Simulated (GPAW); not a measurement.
The system is AlInSb2.

```
CELL_PARAMETERS angstrom
4.50617 0.00000 0.00000
0.00000 4.50617 0.00000
0.00000 0.00000 6.34882
ATOMIC_POSITIONS crystal
Sb 0.50000 0.00000 0.76663
Sb 0.00000 0.50000 0.23337
In 0.50000 0.50000 0.50000
Al 0.00000 0.00000 0.00000
```

The cell comes from a database or a generator and needn't be the stable form of this composition.

Base run:

* Program: GPAW 26.7.0
* Functional: PBEsol
* Potentials or basis: PAW data sets generated in the run's folder for this functional
* Cutoff: 600 eV
* Basis: pw
* k mesh: 5 × 5 × 4
* Occupations: fermi-dirac, width 0.05 eV
* Spin: no spin polarisation

Its results: band gap on the k mesh 0.40 eV, direct; pressure -1.0 GPa; largest force 0.036 eV/Å.

Problem. The run is repeated on the same cell with these changes: functional from PBEsol to LDA; potentials or basis from PAW data sets generated in the run's folder for this functional to the program's PAW data sets (release 1.2.1) made for this functional. What comes out?

Solution. Band gap on the k mesh 0.27 eV, direct; pressure -2.3 GPa; largest force 0.077 eV/Å.

Caveats: spin-orbit coupling is left out, which moves the levels of the heavy elements.

Wall-clock times with 4 atoms in the input: LDA band structure, 6.6 min; PBEsol band structure, 6.7 min. They ran on one thread of Arm Neoverse V1. Each time covers all that its run computed. The hosts were shared with other jobs.
